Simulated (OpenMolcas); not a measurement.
# S12h/ANO-RCC-VTZP (DKH2) run of BBr2Cl (dibromo(chloro)borane), part 2 of 2

OpenMolcas 26.06. The steps go on from the part before.

## Step 3: The distorted shape, same level

Contents of struct.xyz:

```xyz
4

Cl    -0.332107    -1.761195     0.556502
B     -0.133627    -0.155295    -0.062018
Br     1.283490     1.123730     0.785650
Br    -1.204167     0.444015    -1.511298
```

Contents of job.inp:

```
>>> EXPORT MOLCAS_PRINT=2

&GATEWAY
  COORD=struct.xyz
  BASIS=ANO-RCC-VTZP
  GROUP=NoSym

&SEWARD
  RELATIVISTIC=R02O02
  EXPERT

&SCF
  KSDFT=S12H
  PRORBITALS=0
```

On the command line:

```console
$ export MOLCAS_MEM=1860
$ pymolcas job.inp > job.log
```

Output:

```text
--- Start Module: gateway ---

                                              &GATEWAY

                       available to each process: 1.9 GB of memory, 1 thread

++    Symmetry information:
      ---------------------

                    Character Table for C1

                             E
                    a        1  x, y, xy, Rz, z, xz, Ry, yz, Rx, I
--

++    Basis set information:
      ----------------------

      Basis set label: CL.ANO-RCC...5S4P2D1F.

      Electronic valence basis set:
      ------------------
      Associated Effective Charge  17.000000 au
      Associated Actual Charge     17.000000 au
      Nuclear Model: Point charge

      Shell  nPrim  nBasis  Cartesian Spherical Contaminant
         s      17       5        X
         p      12       4        X
         d       5       2                 X
         f       4       1                 X

      Basis set label: B.ANO-RCC...4S3P2D1F.

      Electronic valence basis set:
      ------------------
      Associated Effective Charge   5.000000 au
      Associated Actual Charge      5.000000 au
      Nuclear Model: Point charge

      Shell  nPrim  nBasis  Cartesian Spherical Contaminant
         s      14       4        X
         p       9       3        X
         d       5       2                 X
         f       3       1                 X

      Basis set label: BR.ANO-RCC...6S5P3D1F.

      Electronic valence basis set:
      ------------------
      Associated Effective Charge  35.000000 au
      Associated Actual Charge     35.000000 au
      Nuclear Model: Point charge

      Shell  nPrim  nBasis  Cartesian Spherical Contaminant
         s      20       6        X
         p      17       5        X
         d      11       3                 X
         f       4       1                 X
--

++    Molecular structure info:
      -------------------------

                    ************************************************
                    **** Cartesian Coordinates / bohr, angstrom ****
                    ************************************************

     Center  Label                x              y              z                     x              y              z
        1      CL1             -0.627591      -3.328176       1.051636             -0.332107      -1.761195       0.556502
        2      B2              -0.252518      -0.293465      -0.117197             -0.133627      -0.155295      -0.062018
        3      BR3              2.425445       2.123542       1.484663              1.283490       1.123730       0.785650
        4      BR4             -2.275546       0.839067      -2.855939             -1.204167       0.444015      -1.511298

                    ***************************************
                    *    InterNuclear Distances / bohr    *
                    ***************************************

               1 CL1           2 B2            3 BR3           4 BR4
    1 CL1      0.000000
    2 B2       3.273580        0.000000
    3 BR3      6.263367        3.947070        0.000000
    4 BR4      5.945655        3.588311        6.526103        0.000000

                    *******************************************
                    *    InterNuclear Distances / angstrom    *
                    *******************************************

               1 CL1           2 B2            3 BR3           4 BR4
    1 CL1      0.000000
    2 B2       1.732304        0.000000
    3 BR3      3.314431        2.088700        0.000000
    4 BR4      3.146305        1.898853        3.453465        0.000000
--

            Nuclear Potential Energy            501.84923443 au

--- Stop Module: gateway /rc=_RC_ALL_IS_WELL_ ---

--- Start Module: seward ---

                                              &SEWARD

                       available to each process: 1.9 GB of memory, 1 thread

 ###############################################################################
 ###    WARNING:  EXPERT option is ON!                                       ###
 ###############################################################################
               SEWARD will generate:
                  Multipole Moment integrals up to order  2
                  Kinetic Energy integrals
                  Nuclear Attraction integrals (point charge)
                  One-Electron Hamiltonian integrals
                  Velocity integrals
                  Relativistic Douglas-Kroll-Hess integrals:
                    - Parametrization         : OPT
                    - DKH order of Hamiltonian: 2
                    - DKH order of Properties : 2
                         - multipole moment operators
                         - electric potential operators
                         - contact operators
                  Orbital angular momentum around ( -0.0633   0.5603  -0.3569 )
                  Velocity quadrupole around ( -0.0633   0.5603  -0.3569 )
                  Atomic mean-field integrals
                  Two-Electron Repulsion integrals

                   Integrals are discarded if absolute value <: 1.00E-14
                   Integral cutoff threshold is set to       <: 1.00E-16

            Nuclear Potential Energy            501.84923443 au

      Basis set specifications :
      Symmetry species         a
      Basis functions          150

--- Stop Module: seward /rc=_RC_ALL_IS_WELL_ ---
--- Module seward spent 54 seconds ---

--- Start Module: scf ---

                                                &SCF

                       available to each process: 1.9 GB of memory, 1 thread

 ###############################################################################
 ###     Minimized-density-differences option turned off!                    ###
 ###############################################################################
++    Input section:
      --------------

      Header of the integral files:

      Cartesian coordinates in angstrom:
      -----------------------------------------------------
      No.  Label        X            Y            Z
      -----------------------------------------------------
       1   CL1       -0.33210700  -1.76119500   0.55650200
       2   B2        -0.13362700  -0.15529500  -0.06201800
       3   BR3        1.28349000   1.12373000   0.78565000
       4   BR4       -1.20416700   0.44401500  -1.51129800
      -----------------------------------------------------
      Nuclear repulsion energy =  501.84923443
--

++    Orbital specifications:
      -----------------------

      Symmetry species               1
                                     a
      Frozen orbitals                0
      Occupied orbitals             46
      Secondary orbitals           104
      Deleted orbitals               0
      Total number of orbitals     150
      Number of basis functions    150
--

      Molecular charge                           0.000

      Numerical integration parameters
      --------------------------------
      Radial quadrature type:                         MHL
      Size of radial grid:                            75
      Lebedev angular grid:                           29
      Angular grid pruned with the crowding factor:  3.00E+00
                                 and fading factor:  6.00E+00
      Screening threshold for integral computation:   1.00E-11
      Radial quadrature accuracy:                     1.00E-25
      Maximum batch size:                             128
      AO values are stored on disk
      The same grid will be used for all iterations.

      DFT functional specifications
      -----------------------------
      Using Libxc version: 6.2.2
      Please cite the following reference:
      S. Lehtola, C. Steigemann, M. J.T. Oliveira, and M. A.L. Marques.,  SoftwareX 7, 1–5 (2018) doi:10.1016/j.softx.2017.11.002

      * Swart 2012 hybrid exchange
        - M. Swart.,  Chem. Phys. Lett. 580, 166 - 171 (2013) doi:10.1016/j.cplett.2013.06.045
      * Perdew, Burke & Ernzerhof
        - J. P. Perdew, K. Burke, and M. Ernzerhof.,  Phys. Rev. Lett. 77, 3865 (1996) doi:10.1103/PhysRevLett.77.3865
        - J. P. Perdew, K. Burke, and M. Ernzerhof.,  Phys. Rev. Lett. 78, 1396 (1997) doi:10.1103/PhysRevLett.78.1396

++    Optimization specifications:
      ----------------------------

      SCF Algorithm: Conventional
      D(i)-D(i-1) density differences are used
      Number of density matrices in core                 5
      Maximum number of NDDO SCF iterations            400
      Maximum number of HF SCF iterations              400
      Threshold for SCF energy change             1.00E-09
      Threshold for density matrix                1.00E-04
      Threshold for Fock matrix                   1.50E-04
      Threshold for linear dependence             1.00E-09
      Threshold at which DIIS is turned on        1.50E-01
      Maximum depth in the DIIS procedure                5
      Maximum depth in the BFGS Hessian update          30
      Threshold at which QNR/C2DIIS is turned on  7.50E-02
      Threshold for Norm(delta) (QNR/C2DIIS)      1.00E-03
      All orbitals punched on: SCFORB
--

      Input vectors read from INPORB
      Orbital file label: *Guess orbitals

++ Convergence information
                                   S12H       iterations: Energy and convergence statistics

Iter     Tot. S12H       One-elec.       Two-elec.     Energy      Max Dij or  Max Fij      DNorm      TNorm      AccCon     Time
         Energy          Energy          Energy        Change      Delta Norm                                                in Sec.

 The total and one-electron energies are shifted by a value of      5000. a.u.

   1  -698.606081572 -4078.017382597  2877.562066593   0.00E+00    4.72E-01*   2.16E-01*    1.36E+01   5.61E+02   None         2.
   2  -698.322720648 -4084.718098859  2884.546143778   2.83E-01*   1.09E-01*   7.63E-02*    2.69E+00   5.62E+02   EDIIS        2.
   3  -698.869879007 -4084.487051850  2883.767938410  -5.47E-01*   2.93E-02*   7.63E-03*    8.71E-01   5.62E+02   c2DIIS       2.
   4  -698.871477932 -4080.490820149  2879.770107784  -1.60E-03*   5.64E-02*   5.64E-03*    2.94E-01   5.61E+02   QNRc2DIIS    2.
   5  -698.871628179 -4083.919205952  2883.198343340  -1.50E-04*   2.89E-02*   6.95E-03*    2.46E-01   5.62E+02   QNRc2DIIS    2.
   6  -698.873362352 -4082.503358583  2881.780761799  -1.73E-03*   5.40E-03*   1.59E-03*    1.25E-01   5.61E+02   QNRc2DIIS    2.
   7  -698.873432524 -4082.336893648  2881.614226692  -7.02E-05*   1.02E-03*   3.59E-04*    2.14E-02   5.61E+02   QNRc2DIIS    2.
   8  -698.873434247 -4082.336225514  2881.613556834  -1.72E-06*   3.29E-04    1.05E-04     4.38E-03   5.61E+02   QNRc2DIIS    2.
   9  -698.873434444 -4082.343997408  2881.621328532  -1.97E-07*   5.29E-05    1.99E-05     1.59E-03   5.61E+02   QNRc2DIIS    2.
  10  -698.873434451 -4082.340961277  2881.618292394  -6.75E-09*   1.64E-05    3.78E-06     3.06E-04   5.61E+02   QNRc2DIIS    2.
  11  -698.873434451 -4082.341176338  2881.618507455  -4.89E-10    4.06E-06    9.81E-07     7.14E-05   5.61E+02   QNRc2DIIS    2.

       Convergence after  11 Iterations
--

 *****************************************************************************************************************************
 *                                             SCF/KS-DFT Program, Final results                                             *
 *                                                       Final Results                                                       *
 *****************************************************************************************************************************

::    Total KS-DFT energy                           -5698.8734344512
      One-electron energy                           -9082.3411763385
      Two-electron energy                            2881.6185074547
      Nuclear repulsion energy                        501.8492344326
      Kinetic energy (interpolated)                  6086.3576878994
      Virial theorem                                    0.9363356094
      Total spin, S(S+1)                                0.0000000000
      Total spin, S                                     0.0000000000
      Max non-diagonal density matrix element           0.0000017785
      Max non-diagonal Fock matrix element              0.0000003133

      No orbitals printed

++    Molecular charges:
      ------------------

      Mulliken charges per centre
      ---------------------------

                CL1     B2      BR3     BR4
      Total   16.9809  4.8844 35.1342 35.0005

      N-E      0.0191  0.1156 -0.1342 -0.0005

      Total electronic charge=   92.000000

      Total            charge=   -0.000000
--

++    Static properties:
      ------------------

      LoProp Charges per center

                   CL1      B2       BR3      BR4
      Nuclear     17.0000   5.0000  35.0000  35.0000
      Electronic -16.9897  -4.9605 -35.0940 -34.9559

      Total        0.0103   0.0395  -0.0940   0.0441
--

++    Natural Bond Order analysis
      ---------------------------
      Based on LoProp computed density
      -------------------------------------------------------------------------------------
      Atom A       Atom B       Bond Order
      -------------------------------------------------------------------------------------
      NBO located      0.952 non-bonded electrons on atom CL1
      NBO located      0.997 non-bonded electrons on atom CL1
      NBO located      1.000 non-bonded electrons on atom CL1
      NBO located      1.000 non-bonded electrons on atom CL1
      NBO located      1.000 non-bonded electrons on atom CL1
      NBO located      1.000 non-bonded electrons on atom CL1
      NBO located      0.994 non-bonded electrons on atom B2
      NBO located      1.015 non-bonded electrons on atom BR3
      NBO located      0.993 non-bonded electrons on atom BR3
      NBO located      1.000 non-bonded electrons on atom BR3
      NBO located      1.000 non-bonded electrons on atom BR3
      NBO located      1.000 non-bonded electrons on atom BR3
      NBO located      1.000 non-bonded electrons on atom BR3
      NBO located      1.000 non-bonded electrons on atom BR3
      NBO located      1.000 non-bonded electrons on atom BR3
      NBO located      1.000 non-bonded electrons on atom BR3
      NBO located      1.000 non-bonded electrons on atom BR3
      NBO located      1.000 non-bonded electrons on atom BR3
      NBO located      1.000 non-bonded electrons on atom BR3
      NBO located      1.000 non-bonded electrons on atom BR3
      NBO located      1.000 non-bonded electrons on atom BR3
      NBO located      1.000 non-bonded electrons on atom BR3
      NBO located      1.011 non-bonded electrons on atom BR4
      NBO located      0.996 non-bonded electrons on atom BR4
      NBO located      1.000 non-bonded electrons on atom BR4
      NBO located      1.000 non-bonded electrons on atom BR4
      NBO located      1.000 non-bonded electrons on atom BR4
      NBO located      1.000 non-bonded electrons on atom BR4
      NBO located      1.000 non-bonded electrons on atom BR4
      NBO located      1.000 non-bonded electrons on atom BR4
      NBO located      1.000 non-bonded electrons on atom BR4
      NBO located      1.000 non-bonded electrons on atom BR4
      NBO located      1.000 non-bonded electrons on atom BR4
      NBO located      1.000 non-bonded electrons on atom BR4
      NBO located      1.000 non-bonded electrons on atom BR4
      NBO located      1.000 non-bonded electrons on atom BR4
      NBO located      1.000 non-bonded electrons on atom BR4
      The remaining   10.128 electrons are to be considered as diffuse
--

++    Molecular properties:
      ---------------------

      Charge (e):
                      =   -0.0000
      Dipole Moment (debye):
      Origin of the operator (angstrom)=   -0.0335    0.2965   -0.1888
                   X= -6.2386E-01               Y= -4.7437E-01               Z= -4.1901E-01           Total=  8.8871E-01
      Quadrupole Moment (debye*angstrom):
      Origin of the operator (angstrom)=   -0.0335    0.2965   -0.1888
                  XX= -5.3880E+01              XY= -1.5232E-01              XZ=  1.6506E-01              YY= -5.3649E+01
                  YZ= -3.2349E-01              ZZ= -5.3619E+01
      In traceless form (debye*angstrom)
                  XX= -2.4644E-01              XY= -2.2849E-01              XZ=  2.4759E-01              YY=  1.0027E-01
                  YZ= -4.8523E-01              ZZ=  1.4617E-01
--

--- Stop Module: scf /rc=_RC_ALL_IS_WELL_ ---
--- Module scf spent 23 seconds ---

.##################.
.# Happy landing! #.
.##################.

    Timing: Wall=77.27 User=71.32 System=5.94
```

Wall time 78 s (1 thread of Arm Neoverse V2, shared host); peak memory 0.99 GiB.

## Step 4: Results

What follows sums up all 2 parts.

Level: S12h/ANO-RCC-VTZP (DKH2).

| quantity | value |
| --- | --- |
| first shape: total energy | -5698.88336 Eh |
| first shape: dipole moment | 0.05 D |
| first shape: HOMO energy | -8.43 eV |
| first shape: LUMO energy | -1.96 eV |
| first shape: HOMO–LUMO gap | 6.47 eV |
| distorted shape: total energy | -5698.87343 Eh |
| distorted shape: dipole moment | 0.89 D |
| distorted shape: HOMO energy | -8.42 eV |
| distorted shape: LUMO energy | -2.19 eV |
| distorted shape: HOMO–LUMO gap | 6.23 eV |
| energy change with the B2–Br3 bond stretched from 1.899 to 2.089 Å | 0.270 eV |

With the B2–Br3 bond stretched from 1.899 to 2.089 Å the energy rises by 0.27 eV (6.2 kcal/mol). The first shape isn't relaxed at this level, so the change isn't measured from a minimum. Mulliken charges (first shape) run from -0.03 on Br3 to +0.07 on B2. Mulliken charges (distorted shape) run from -0.13 on Br3 to +0.12 on B2.
